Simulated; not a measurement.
# TiCl4 on Ir (111)

This session takes Ir and sets out to find where and how strongly TiCl4 adsorbs.

Method: DFT PBE+D3(BJ), scalar-relativistic, plane waves, PAW.

5 further runs of the same task are left out: 3 that didn't finish, 2 set aside as unsound or not needed.

## (1) The structure to begin with

The structure is trigonal, space group P3m1 (No. 156). Conventional cell: a = 2.716 Å, b = 2.716 Å, c = 23.652 Å, α = 90.00°, β = 90.00°, γ = 120.00°. Ir (site symmetry 3m) has 9 Ir at 2.72 Å in its first shell of neighbours. Ir (site symmetry 3m) has 12 Ir at 2.69 to 2.72 Å in its first shell of neighbours. Ir (site symmetry 3m) is surrounded by 9 Ir at 2.69 to 2.72 Å.

Coordinates:

```xyz
16
Lattice="5.4313 0.0000 0.0000 -2.7157 4.7037 0.0000 0.0000 0.0000 23.6520" Properties=species:S:1:pos:R:3 pbc="T T T"
Ir    1.3578    0.7839    8.5000
Ir    0.0000    3.1358    8.5000
Ir    4.0735    0.7839    8.5000
Ir    2.7157    3.1358    8.5000
Ir    2.7157    1.5679   10.7173
Ir    1.3578    3.9197   10.7173
Ir    0.0000    1.5679   10.7173
Ir   -1.3578    3.9197   10.7173
Ir   -1.3578    2.3518   12.9030
Ir    0.0000    0.0000   12.9030
Ir    1.3578    2.3518   12.9030
Ir    2.7157    0.0000   12.9030
Ir    0.0000    3.1358   15.0911
Ir    1.3578    0.7839   15.0911
Ir    2.7157    3.1358   15.0911
Ir    4.0735    0.7839   15.0911
```

Planes are indexed in the bulk's conventional cell (Fm-3m (No. 225)), a = 3.841 Å, b = 3.841 Å, c = 3.841 Å, α = 90.00°, β = 90.00°, γ = 90.00°.

This (111) slab, 6.7 Å thick as cut, with 17 Å of vacuum, in a 2×2 surface cell; its outer planes are Ir (top) and Ir (bottom), was relaxed beforehand with its lower half held: -190966.5187 eV, work function 5.43 eV (top face), 5.45 eV (bottom face).

## (2) TiCl4 put at a top (Ir) site

Contents of input.yaml:

```yaml
crystal:
  lattice:
    - [5.4313155572, 0.0, 0.0]
    - [-2.7156577786, 4.7036572485, 0.0]
    - [0.0, 0.0, 28.5775797861]
  atoms:
    - { symbol: Ir, position: [0.3333333333, 0.1666666667, 0.2974359643] }
    - { symbol: Ir, position: [0.3333333333, 0.6666666667, 0.2974359643] }
    - { symbol: Ir, position: [0.8333333333, 0.1666666667, 0.2974359643] }
    - { symbol: Ir, position: [0.8333333333, 0.6666666667, 0.2974359643] }
    - { symbol: Ir, position: [0.6666666667, 0.3333333333, 0.375025645] }
    - { symbol: Ir, position: [0.6666666667, 0.8333333333, 0.375025645] }
    - { symbol: Ir, position: [0.1666666667, 0.3333333333, 0.375025645] }
    - { symbol: Ir, position: [0.1666666667, 0.8333333333, 0.375025645] }
    - { symbol: Ir, position: [0.0, 0.5, 0.4515088839] }
    - { symbol: Ir, position: [0.0, 0.0, 0.4515088839] }
    - { symbol: Ir, position: [0.5, 0.5, 0.4515088839] }
    - { symbol: Ir, position: [0.5, 0.0, 0.4515088839] }
    - { symbol: Ir, position: [0.3333333333, 0.6666666667, 0.5280751937] }
    - { symbol: Ir, position: [0.3333333333, 0.1666666667, 0.5280751937] }
    - { symbol: Ir, position: [0.8333333333, 0.6666666667, 0.5280751937] }
    - { symbol: Ir, position: [0.8333333333, 0.1666666667, 0.5280751937] }
    - { symbol: Cl, position: [0.3333333333, 0.6666666667, 0.6449500314] }
    - { symbol: Ti, position: [0.3333333333, 0.6666666667, 0.7212336081] }
    - { symbol: Cl, position: [0.3489689459, 0.2975575021, 0.747324128] }
    - { symbol: Cl, position: [0.7024424979, 1.0514114438, 0.747324128] }
    - { symbol: Cl, position: [-0.0514114438, 0.6510310541, 0.747324128] }
basis:
  ecutwfc: 420
kpoints:
  mp_grid: { grid: [6, 6, 1] }
hamiltonian:
  xc: pbe
  dispersion: d3bj
scf:
  occupations: { method: gaussian, width: 0.1 }
output:
  forces: true
  eigenvalues: true
  write_density: true
  write_potential: true
  elf: true
  volumetric_format: npy
relax:
  adjacent_minimum: "off"
  f_tol: 0.03
  max_steps: 70
  constraints: [{ sites: [0, 1, 2, 3, 4, 5, 6, 7] }]
efield:
  axis: 3
  dipole_correction: true
  ramp_width: 0.04
```

Started as:

```console
dft run input.yaml --threads 4 --pin off --max-ram 10240MiB --backend cpu --events-out ev --progress --plain --runs-dir out
```

Log:

```text
Warning: RAYON_NUM_THREADS=4 ignored (pool sized by the plan → 4); use --threads N
Engine: dft, aarch64-unknown-linux-gnu
Pseudopotentials: kind: paw
Pseudopotential: Ir, paw, valence charge 17, recommended cutoff 420 eV (normal), Ir.paw
Pseudopotential: Cl, paw, valence charge 7, recommended cutoff 420 eV (normal), Cl.paw
Pseudopotential: Ti, paw, valence charge 12, recommended cutoff 420 eV (normal), Ti.paw
Functional definition: PBE
  parameter kappa = 0.804
  parameter beta = 0.06672455060314922
  exchange = pbe_x(kappa = kappa, mu = beta*pi^2/3)
  correlation = pbe_c(beta = beta)
Crystal: 21 atoms, lattice volume = 730.073 Å³
Basis set: ecut = 420 eV, 14165 PW (Γ), exchange–correlation on 80×80×384 points (8 copies of the dense FFT grid, shifted against one another)
Bands: 188, of which v1, the nominal top of the filled ones, is band 156 counted from 1 (155 counted from 0)
Symmetry: 3 space group operations
Space group: P3 (ITA 143), of the structure as read, at distance tolerance 9.0e-5 Å
k-points: 8 of 36 (time reversal used)
Non-local potential: Ir, projectors of the file, l = 0: 3, l = 1: 2, l = 2: 2, l = 3: 1
Non-local potential: Cl, projectors of the file, l = 0: 2, l = 1: 2, l = 2: 2
Non-local potential: Ti, projectors of the file, l = 0: 3, l = 1: 2, l = 2: 3, l = 3: 1
PAW form: soft (Blöchl's): semilocal exchange-correlation on the pseudo side does not see the compensation charge
PAW one-centre angular grid: Ir, 590 points (default); XC on 64 Gauss nodes
PAW one-centre angular grid: Cl, 110 points (default); XC on 64 Gauss nodes
PAW one-centre angular grid: Ti, 590 points (default); XC on 64 Gauss nodes
Initial density: superposition of atomic densities (neutral atoms: chi_scale 0, normalization atom), corrected by the library's trained network
Initial wavefunctions: pseudopotential atomic-orbital guess
Functional: x = pbe(κ = 0.804, μ = 0.2195149727645171), c = pbe(β = 0.06672455060314922)
SCF iter   1: F=—  HF=-197792.011754 eV  |F-HF|=—  |Δ(HF+E_count)|=         —  Δρ=6.68e-3  dr2=1.67e0  ethr=1.77e-3  p=-0.035 e·Å  D=-8.75e-3 V/Å  ΔV_dip=0.25 eV  dr2_dipole=1.49e-2  V_vac-E_F(+/−)=5.40/5.15 eV  ⟨swp⟩=7.8  Hψ=6442  notcnv=0  defer=22
efield: sawtooth ramp at fractional position 0.0024 (placed from the atoms, in the widest stretch of the axis that holds none; the zero of the levels goes with the place), width 0.0400; the density the first Hamiltonian is built on has a dipole p = -0.035 e·Å; the dipole correction subtracts the counter field D = -8.75e-3 V/Å, which shifts the + side's vacuum level by +0.25 eV against the − side's; the planar-averaged density in the ramp window peaks in size at 4.0e-5 e/Å³
preconditioner: auto → LDOS  [metal: Δε(μ)=0.069 eV  Ē_g=6.482 eV  σ=0.100 eV  W_gap=0.37  n_scr=152 (ndim 8)  ℏωp=18.2 eV  f_vac=0.499  D(μ)=17.10/eV (n_scr^D=108)  β→1.0]
SCF iter   2: F=—  HF=-197792.071481 eV  |F-HF|=—  |Δ(HF+E_count)|=   5.97e-2  Δρ=6.22e-3  dr2=6.68e-1  ethr=5.35e-4  p=0.120 e·Å  D=2.97e-2 V/Å  ΔV_dip=-0.85 eV  dr2_dipole=2.23e-2  V_vac-E_F(+/−)=4.58/5.43 eV  ⟨swp⟩=2.1  Hψ=2052  notcnv=0  defer=109
SCF iter   3: F=—  HF=-197791.985975 eV  |F-HF|=—  |Δ(HF+E_count)|=   8.55e-2  Δρ=1.90e-3  dr2=5.52e-2  ethr=2.14e-4  p=0.045 e·Å  D=1.12e-2 V/Å  ΔV_dip=-0.32 eV  dr2_dipole=4.11e-4  V_vac-E_F(+/−)=5.10/5.42 eV  ⟨swp⟩=2.1  Hψ=1923  notcnv=0  defer=109
SCF iter   4: F=—  HF=-197791.979550 eV  |F-HF|=—  |Δ(HF+E_count)|=   6.42e-3  Δρ=5.53e-4  dr2=4.62e-3  ethr=1.77e-5  p=0.043 e·Å  D=1.07e-2 V/Å  ΔV_dip=-0.31 eV  dr2_dipole=3.87e-5  V_vac-E_F(+/−)=5.11/5.41 eV  ⟨swp⟩=2.0  Hψ=2237  notcnv=0  defer=55
SCF iter   5: F=—  HF=-197791.981470 eV  |F-HF|=—  |Δ(HF+E_count)|=   1.92e-3  Δρ=1.71e-4  dr2=3.01e-4  ethr=1.48e-6  p=0.046 e·Å  D=1.14e-2 V/Å  ΔV_dip=-0.33 eV  dr2_dipole=3.38e-5  V_vac-E_F(+/−)=5.11/5.43 eV  ⟨swp⟩=2.1  Hψ=2142  notcnv=0  defer=55
SCF iter   6: F=—  HF=-197791.981600 eV  |F-HF|=—  |Δ(HF+E_count)|=   1.30e-4  Δρ=8.65e-5  dr2=1.65e-4  ethr=9.64e-8  p=0.045 e·Å  D=1.11e-2 V/Å  ΔV_dip=-0.32 eV  dr2_dipole=9.71e-8  V_vac-E_F(+/−)=5.13/5.44 eV  ⟨swp⟩=3.0  Hψ=2443  notcnv=0  defer=55
SCF iter   7: F=-197791.981589 eV  HF=-197791.981600 eV  |F-HF|=1.09e-5  |Δ(HF+E_count)|=   1.82e-8  Δρ=2.96e-5  dr2=1.50e-5  ethr=7.21e-9  p=0.047 e·Å  D=1.15e-2 V/Å  ΔV_dip=-0.33 eV  dr2_dipole=3.16e-6  V_vac-E_F(+/−)=5.12/5.45 eV  ⟨swp⟩=22.4  Hψ=15905  notcnv=0
SCF 1 converged in 7 iterations: F = -197791.981589 eV  dr2 = 1.50e-5
relax step   1: F+E_penalty+E_count = -197791.98158891 eV  Δ(F+E_penalty+E_count) = +0.000e0 eV  max|allowed force component| = 1.248e0 eV/Å  Δτ_max = 0.0000 Å  (7 SCF iters, dr2 threshold 2.25e-5 eV, accepted)
[... 12 lines left out ...]
relax step   2: F+E_penalty+E_count = -197792.24530282 eV  Δ(F+E_penalty+E_count) = -2.637e-1 eV  max|allowed force component| = 3.831e-1 eV/Å  Δτ_max = 0.1926 Å  (6 SCF iters, dr2 threshold 9.74e-5 eV, accepted)
[... 10 lines left out ...]
relax step   3: F+E_penalty+E_count = -197792.28074190 eV  Δ(F+E_penalty+E_count) = -3.544e-2 eV  max|allowed force component| = 1.244e-1 eV/Å  Δτ_max = 0.1393 Å  (7 SCF iters, dr2 threshold 9.17e-6 eV, accepted)
[... 15 lines left out ...]
relax step   4: F+E_penalty+E_count = -197792.28412569 eV  Δ(F+E_penalty+E_count) = -3.384e-3 eV  max|allowed force component| = 3.398e-2 eV/Å  Δτ_max = 0.0625 Å  (10 SCF iters, dr2 threshold 1.46e-6 eV, accepted)
[... 11 lines left out ...]
relax step   5: F+E_penalty+E_count = -197792.28476254 eV  Δ(F+E_penalty+E_count) = -6.369e-4 eV  max|allowed force component| = 7.472e-3 eV/Å  Δτ_max = 0.0394 Å  (8 SCF iters, accepted)
SCF converged after 8 iterations
Free energy (F): -197792.284763 eV
Harris-Foulkes:  -197792.284763 eV  (|F-HF|=1.49e-8)
Internal energy: -197792.195577 eV  (E = F + TS)
E sigma→0 (E₀):  -197792.240170 eV
Entropy (-TS):   -0.089186 eV (-4.247 meV/atom)
Fermi energy:    6.082491 eV
Dipole field:    D = 0.015929 V/Å  (p = 0.064267 e·Å, saw-weighted, corrected)
Work function:   Φ+ = 4.9965 eV   Φ− = 5.4517 eV
Levels:          The Fermi level and band energies are counted from a zero that moves with the ramp; work functions are not
--- Per-component energies (eV) ---
  E_band       = -6919.537911
  E_kinetic    = 10869.326073
  E_local      = -575737.422599  (includes V_loc(G=0)·N_el)
  E_nonlocal   = 1287.263404
  E_hartree    = 282957.486386
  E_xc         = -4803.068716
  E_vxc        = -5396.992421  (∫ρ·V_xc dr)
  E_paw        = -151258.072624  (= ΣΔE_a)
  E_vpaw       = -3866.788808  (= ΣTr[D̂ρ^β])
  E_aug_tail   = 0.001370  (compensation charges beyond the density's cutoff)
  E_efield     = 0.000512  (sawtooth field / dipole correction)
  E_vefield    = 10.107426  (∫n·V_field dr)
  E_ewald      = 238902.080392
  E_disp       = -9.789774  (pairwise vdW)
  E_smearing   = -0.089186  (= −TS)
  E_closure    = -0.000000  (closes the sum)
  Σ components = -197792.284763   (vs F -197792.284763, Δ=0.00e0)
--- Forces (eV/Å), atoms counted from 1 ---
  atom   1  Ir    -0.00645004    -0.00358155     0.27459457
  atom   2  Ir     0.00000000    -0.00000000     0.28816415
  atom   3  Ir     0.00632674    -0.00379512     0.27459457
  atom   4  Ir     0.00012330     0.00737668     0.27459457
  atom   5  Ir    -0.00000000    -0.00000000    -0.24650282
  atom   6  Ir     0.00297433     0.00170548    -0.28023993
  atom   7  Ir    -0.00001018    -0.00342859    -0.28023993
  atom   8  Ir    -0.00296416     0.00172311    -0.28023993
  atom   9  Ir    -0.00073277    -0.00040471    -0.00131134
  atom  10  Ir     0.00000000     0.00000000     0.00101368
  atom  11  Ir     0.00071688    -0.00043224    -0.00131134
  atom  12  Ir     0.00001590     0.00083696    -0.00131134
  atom  13  Ir    -0.00000000     0.00000000     0.00165228
  atom  14  Ir    -0.00505860    -0.00290732    -0.00725179
  atom  15  Ir     0.00001149     0.00583454    -0.00725179
  atom  16  Ir     0.00504712    -0.00292722    -0.00725179
  atom  17  Cl    -0.00000000     0.00000000     0.00747208
  atom  18  Ti     0.00000000    -0.00000000     0.00078006
  atom  19  Cl    -0.00367351    -0.00325801    -0.00327199
  atom  20  Cl     0.00465827    -0.00155235    -0.00327199
  atom  21  Cl    -0.00098476     0.00481036    -0.00327199
  max |Σ_I F_I| component: 1.38e-4 eV/Å
--- Band table (eV; the first three rows and the last of 8) ---
  k-point 0: bands = ["-86.8982", "-86.8490", "-86.8490", "-86.8462", "-86.8420", "-86.8101", "-86.8101", "-86.8001", "-86.2921", "-86.2428", "-86.2301", "-86.2039", "-86.2039", "-86.2017", "-86.1984", "-86.1984", "-52.3966", "-44.1089", "-44.1063", "-44.1063", "-44.0689", "-44.0606", "-44.0586", "-44.0586", "-43.7876", "-43.7876", "-43.7841", "-43.6818", "-43.6818", "-43.6758", "-43.6658", "-43.6318", "-43.6300", "-43.6300", "-43.5239", "-43.5214", "-43.5214", "-43.4642", "-43.4642", "-43.4235", "-43.4235", "-43.4133", "-43.4002", "-43.4002", "-43.3984", "-43.3911", "-43.3911", "-43.0738", "-43.0201", "-43.0201", "-42.9926", "-42.9910", "-42.9910", "-42.9885", "-42.9881", "-42.9660", "-42.9478", "-42.9478", "-42.9375", "-42.9331", "-42.9331", "-42.8671", "-42.8671", "-42.8475", "-42.8475", "-28.7253", "-28.7253", "-28.6747", "-10.5760", "-9.7629", "-9.3512", "-9.3512", "-4.5127", "-2.9919", "-1.8231", "-1.7360", "-1.6203", "-1.6168", "-1.6168", "-1.5455", "-1.5419", "-1.5419", "-0.9808", "-0.9769", "-0.9769", "-0.5267", "-0.5186", "-0.5186", "-0.3374", "-0.3295", "-0.3295", "0.4285", "0.4390", "0.4390", "0.6523", "0.6523", "0.6542", "0.9446", "1.1049", "1.5998", "1.6544", "1.6544", "1.7184", "1.9809", "1.9809", "2.0061", "2.0727", "2.0727", "2.0759", "2.1839", "2.1839", "2.1937", "2.2991", "2.2991", "2.3265", "2.3265", "2.4252", "2.4310", "2.4310", "2.9773", "2.9773", "3.0845", "3.1333", "3.1333", "3.1525", "3.1525", "3.1958", "3.6659", "3.6659", "3.8808", "3.8808", "3.8831", "3.8900", "3.8900", "3.9004", "4.8419", "4.8419", "5.2048", "5.2048", "5.4412", "5.5314", "5.5314", "5.5501", "5.6262", "5.6262", "5.6495", "6.1426", "6.1426", "6.1498", "6.1498", "6.1523", "6.3812", "6.6943", "6.6943", "6.7081", "6.8412", "6.8412", "6.8775", "6.8775", "6.9627", "6.9644", "6.9644", "7.0777", "7.1963", "7.1963", "7.2275", "7.2278", "7.2278", "7.6096", "7.6705", "7.6705", "7.6812", "7.7199", "7.7199", "7.7247", "7.9143", "7.9143", "8.7339", "8.7339", "8.7566", "9.3538", "9.3538", "9.3796", "9.8241", "9.8241", "9.8341", "10.1702", "10.9960"]
[... 3 lines left out ...]
--- Relaxed structure (5 steps of the walk, 5 accepted, 0 SCFs on fresh bases) ---
  F+E_penalty+E_count = -197792.28476254 eV   max|allowed force component| = 7.472e-3 eV/Å
  atoms:
    - { symbol: Ir, position: [0.3333333333333333, 0.16666666666666666, 0.2974359643] }
    - { symbol: Ir, position: [0.3333333333333333, 0.6666666666666666, 0.2974359643] }
    - { symbol: Ir, position: [0.8333333333333333, 0.16666666666666663, 0.2974359643] }
    - { symbol: Ir, position: [0.8333333333333335, 0.6666666666666666, 0.2974359643] }
    - { symbol: Ir, position: [0.6666666666666667, 0.33333333333333337, 0.3750256450000001] }
    - { symbol: Ir, position: [0.6666666666666667, 0.8333333333333334, 0.3750256450000001] }
    - { symbol: Ir, position: [0.16666666666666669, 0.3333333333333333, 0.3750256450000001] }
    - { symbol: Ir, position: [0.1666666666666667, 0.8333333333333333, 0.3750256450000001] }
    - { symbol: Ir, position: [0.00035458047985090224, 0.5001784949338435, 0.4515017265180344] }
    - { symbol: Ir, position: [1.2306858280921537e-17, -4.4056469238593835e-18, 0.4514659603986726] }
    - { symbol: Ir, position: [0.4998215050661564, 0.5001760855460073, 0.4515017265180344] }
    - { symbol: Ir, position: [0.4998239144539927, -0.00035458047985094284, 0.4515017265180344] }
    - { symbol: Ir, position: [0.3333333333333333, 0.6666666666666666, 0.5285664741605195] }
    - { symbol: Ir, position: [0.33303272629005265, 0.16651638815716796, 0.5280031771829011] }
    - { symbol: Ir, position: [0.8334836618671153, 0.6669672737099472, 0.5280031771829011] }
    - { symbol: Ir, position: [0.833483611842832, 0.16651633813288463, 0.5280031771829011] }
    - { symbol: Cl, position: [0.3333333333333333, 0.6666666666666666, 0.6298072747712439] }
    - { symbol: Ti, position: [0.3333333333333333, 0.6666666666666666, 0.707086506067778] }
    - { symbol: Cl, position: [0.33349601377838983, 0.31248911589847905, 0.7402078698552215] }
    - { symbol: Cl, position: [0.6875108841015212, 1.021006897879911, 0.7402078698552215] }
    - { symbol: Cl, position: [-0.02100689787991078, 0.6665039862216101, 0.7402078698552215] }
```

Wall time 4.3 min (4 threads of Arm Neoverse V1, shared host); peak memory 3 GiB.

Step by step:

| step | E - E(step 1) (eV/cell) | largest force component (eV/Å) |
| --- | --- | --- |
| 1 | 0.0000 | 1.2482 |
| 2 | -0.2637 | 0.3831 |
| 3 | -0.2992 | 0.1244 |
| 4 | -0.3025 | 0.0340 |
| 5 | -0.3032 | 0.0075 |

Step 1 is the start.

The cell repeats along c, and a dipole correction in the vacuum removes the field between the copies.

Atoms 1, 2, 3, 4, 5, 6, 7, 8 (counted from 1; the input counts from 0) are held at their places.

From the log: work function 5.00 eV (top face), 5.45 eV (bottom face); dipole along +c 0.064 e·Å per cell.

Density in a lattice plane of the grid's cell (edges 5.43 and 28.58 Å, at 0.667 of the third edge), which holds Ir and Cl and Ti.

Ten even steps from '0' (0.00 e/Å³) to '9' (9.27 e/Å³):
```
000000
000000
000000
000000
100000
009000
001000
000000
004004
002002
110110
000000
000000
119119
000000
000000
000000
000000
000000
000000
```
Columns run along the first of these edges and rows up along the second, over one cell in 6 and 20 even steps from the bottom left corner. Atoms in the plane (fractional): Ir at (0.33, 0.30), Ir at (0.83, 0.30), Ir at (0.33, 0.53), Ir at (0.83, 0.53), Cl at (0.33, 0.63), Ti at (0.33, 0.71), Cl at (0.98, 0.74).

ELF in the same plane.

Values, 12 rows by 6 columns:
```
0.00 0.00 0.00 0.00 0.00 0.00
0.02 0.00 0.00 0.00 0.00 0.00
0.57 0.76 0.04 0.11 0.04 0.86
0.03 0.42 0.54 0.45 0.04 0.01
0.11 0.10 0.23 0.10 0.11 0.15
0.29 0.29 0.43 0.29 0.29 0.46
0.31 0.31 0.15 0.31 0.31 0.15
0.31 0.30 0.32 0.31 0.31 0.32
0.22 0.22 0.19 0.22 0.22 0.19
0.00 0.00 0.00 0.00 0.00 0.00
0.00 0.00 0.00 0.00 0.00 0.00
0.00 0.00 0.00 0.00 0.00 0.00
```
Columns run along the first of these edges and rows up along the second, over one cell in 6 and 12 even steps from the bottom left corner. Atoms in the plane (fractional): Ir at (0.33, 0.30), Ir at (0.83, 0.30), Ir at (0.33, 0.53), Ir at (0.83, 0.53), Cl at (0.33, 0.63), Ti at (0.33, 0.71), Cl at (0.98, 0.74).

Both are smooth fields of the valence electrons: close to the nuclei they are not physical.

Outside the cores ELF peaks at 0.89 beside Cl, off the lines to its neighbours, 0.8 Å from Cl; 0.89 in the shell around Cl, 0.8 Å from Cl.

[end of part 1 of 2]
